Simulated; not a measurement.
# AlGaN2: the cost of one run

Program: an electronic-structure code. Level of theory: DFT PBE, scalar-relativistic, plane waves, PAW. These are calculated values, not measurements.

1 further run of the same task is left out (set aside as unsound or not needed).

## Step 1: The starting structure

It takes space group P-4m2 (No. 115, tetragonal). The conventional cell has a = 3.141 Å, b = 3.141 Å, c = 4.424 Å, α = 90.00°, β = 90.00°, γ = 90.00°. Al (site symmetry -4m2) has 4 N at 1.89 Å as nearest neighbours. Ga (site symmetry -4m2) is surrounded by 4 N at 1.95 Å. Around N (site symmetry 2mm) lie 2 Al at 1.89 Å and 2 Ga at 1.95 Å.

Coordinates:

```cif
data_structure
_symmetry_space_group_name_H-M 'P 1'
_symmetry_Int_Tables_number 1
_cell_length_a 3.1409
_cell_length_b 3.1409
_cell_length_c 4.4238
_cell_angle_alpha 90.000
_cell_angle_beta 90.000
_cell_angle_gamma 90.000
_cell_volume 43.64
loop_
_atom_site_label
_atom_site_type_symbol
_atom_site_fract_x
_atom_site_fract_y
_atom_site_fract_z
_atom_site_occupancy
Al1 Al 0.50000 0.50000 0.50000 1
Ga1 Ga 0.00000 0.00000 0.00000 1
N1 N 0.50000 0.00000 0.73826 1
N2 N 0.00000 0.50000 0.26174 1
```

Source of the structure: the Materials Project (structure only).

## Step 7: Plan of the scan

The energy is mapped over two normal modes frozen in (zone-centre modes of the cell shown).

The axes are (1) amplitude of mode 4 (250 cm⁻¹), largest displacement: 9 values from −0.150 Å; (2) amplitude of mode 5 (250 cm⁻¹), largest displacement: 9 values from −0.150 Å.

Nothing else is relaxed (the cell and all other modes fixed). Energies count from the relaxed high-symmetry cell. Points are written as (first, second).

Displacement patterns for an amplitude of 1 (Å):

| atom | x1 | y1 | z1 | x2 | y2 | z2 |
| --- | --- | --- | --- | --- | --- | --- |
| Al1 | 1.000 | 0.000 | 0.000 | 0.000 | 1.000 | 0.000 |
| Ga2 | -0.546 | 0.000 | 0.000 | 0.000 | -0.546 | 0.000 |
| N3 | -0.060 | 0.000 | 0.000 | 0.000 | 0.850 | 0.000 |
| N4 | 0.850 | 0.000 | 0.000 | 0.000 | -0.060 | 0.000 |

(The set-up runs are not shown.)

## Step 8: The run at (−0.075 Å, −0.075 Å)

Contents of input.yaml:

```yaml
crystal:
  lattice:
    - [3.1683109797, 0.0, 0.0]
    - [0.0, 3.1683109797, 0.0]
    - [0.0, 0.0, 4.4628929242]
  atoms:
    - { symbol: Al, position: [0.4763280813, 0.4763280813, 0.5] }
    - { symbol: Ga, position: [0.0129178582, 0.0129178582, 0.0] }
    - { symbol: "N", position: [0.5014263949, -0.0201289751, 0.738273925] }
    - { symbol: "N", position: [-0.0201289751, 0.5014263949, 0.261726075] }
basis:
  ecutwfc: 520.0
kpoints:
  mp_grid: { grid: [8, 8, 6] }
hamiltonian:
  xc: pbe
  pseudopotentials: { kind: paw }
scf:
  occupations: { method: gaussian, width: 0.05 }
output:
  forces: true
  stress: true
  eigenvalues: true
```

Launch:

```
$ dft run input.yaml --threads 1 --pin off --max-ram 2048MiB --backend cpu --events-out ev --progress --plain --runs-dir out
```

Q: Estimate wall time and peak memory on 1 thread of Arm Neoverse N1, shared host.

About 18 s, with a peak of 0.4 GiB.
